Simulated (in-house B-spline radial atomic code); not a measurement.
# Br⁵⁺: ionisation energy by several methods

Aim: the ionisation energy of Br⁵⁺ by several methods, each as the difference of two self-consistent energies (Br⁵⁺ and the next ion, [Ar] 3d10 4s1).

The numbers are computed with in-house B-spline radial atomic code version 1 (scalar-relativistic (X2C), several functionals, spin-polarised; spherical all-electron atom at the radial basis limit), except any that are marked as measured or tabulated.

## Step 1: The system

```
element       : bromine (Z = 35)
charge        : +5
electrons     : 30
configuration : [Ar] 3d10 4s2
nucleus       : Fermi, rms radius 4.163 fm
```

The outer shells:

[Ar] 3d10 4s2
```
[Ar] core
3d [↑↓][↑↓][↑↓][↑↓][↑↓]
4s [↑↓]
```

Where spins are not typed, each open shell is filled with up spins first.

## Step 2: BP86

Settings of the run:

```ini
Z = 35
electrons = 30.0
configuration = [Ar] 3d10 4s2
hamiltonian = x2c
method = b88,p86
spin_polarised = True
nucleus = fermi
rms_radius = 4.1629
mass_number = 79
atomic_mass = 78.918337574
speed_of_light = 137.035999084
```

## Step 3: OLYP

Settings: those of step 2 with these lines changed.

```diff
@@ -4,3 +4,3 @@
 hamiltonian = x2c
-method = b88,p86
+method = optx,lyp
 spin_polarised = True
```

## Step 4: TPSS

Settings: those of step 3 with these lines changed.

```diff
@@ -4,3 +4,3 @@
 hamiltonian = x2c
-method = optx,lyp
+method = tpss,tpss
 spin_polarised = True
```

## Step 5: BHandHLYP

Settings: those of step 4 with these lines changed.

```diff
@@ -4,3 +4,3 @@
 hamiltonian = x2c
-method = tpss,tpss
+method = bhandhlyp
 spin_polarised = True
```

## Step 6: Hartree-Fock

Settings: those of step 5 with these lines changed.

```diff
@@ -4,3 +4,3 @@
 hamiltonian = x2c
-method = bhandhlyp
+method = hf
 spin_polarised = True
```

## Step 7: r2SCAN

Settings: those of step 6 with these lines changed.

```diff
@@ -4,3 +4,3 @@
 hamiltonian = x2c
-method = hf
+method = r2scan
 spin_polarised = True
```

## Step 8: LDA (PW92)

Settings: those of step 7 with these lines changed.

```diff
@@ -4,3 +4,3 @@
 hamiltonian = x2c
-method = r2scan
+method = lda,pw
 spin_polarised = True
```

## Step 9: PBEsol

Settings: those of step 8 with these lines changed.

```diff
@@ -4,3 +4,3 @@
 hamiltonian = x2c
-method = lda,pw
+method = pbesol
 spin_polarised = True
```

## Step 10: RPBE

Settings: those of step 9 with these lines changed.

```diff
@@ -4,3 +4,3 @@
 hamiltonian = x2c
-method = pbesol
+method = rpbe,pbe
 spin_polarised = True
```

Q: The tabulated ionisation energy is 87.39 ± 0.025 eV (measured; NIST Atomic Spectra Database). What does each method give, and which comes nearest?

As calculated:

| method | rung | total energy (hartree) | ΔSCF (eV) | −ε highest (eV) | ΔSCF less tabulated (eV) |
| --- | --- | --- | --- | --- | --- |
| LDA (PW92) | LDA | -2596.1299 | 88.444 | 81.505 (4s up) | +1.054 |
| BP86 | GGA | -2600.2151 | 88.036 | 81.242 (4s up) | +0.646 |
| OLYP | GGA | -2600.6536 | 87.493 | 80.536 (4s up) | +0.103 |
| PBEsol | GGA | -2597.7961 | 87.816 | 81.024 (4s up) | +0.426 |
| RPBE | GGA | -2599.8177 | 87.745 | 80.752 (4s up) | +0.355 |
| TPSS | meta-GGA | -2599.8114 | 87.503 | 80.873 (4s up) | +0.113 |
| r2SCAN | meta-GGA | -2599.8455 | 87.296 | 81.287 (4s up) | -0.094 |
| BHandHLYP | global hybrid | -2599.8841 | 87.429 | 83.901 (4s up) | +0.039 |
| Hartree-Fock | Hartree-Fock | -2598.2465 | 85.311 | 85.536 (4s up) | -2.079 |

Against the tabulated ionisation energy, 87.39 ± 0.025 eV (measured; NIST Atomic Spectra Database), the best here is BHandHLYP (+0.039 eV) and the worst Hartree-Fock (-2.079 eV, or 2.4 %). Mean absolute error by rung (exchange-only levels left out): LDA 1.05 eV, GGA 0.38 eV, meta-GGA 0.10 eV, global hybrid 0.04 eV, Hartree-Fock 2.08 eV. Relativistic terms that these runs lack can be as large as the gaps between close methods, so the nearest may be so by luck. Spin-orbit coupling is left out. For the semilocal functionals minus the highest level recovers only 92 to 93 % of their own ΔSCF value, a mark of self-interaction.

**Sources of the measured values.**

NIST Atomic Spectra Database reports: ionisation energy of Br⁵⁺ 87.39 ± 0.025 eV.

Cost: 9 timed runs behind this needed 0.21 to 0.37 s of wall time each (median 0.25 s), on one thread (processor not recorded).
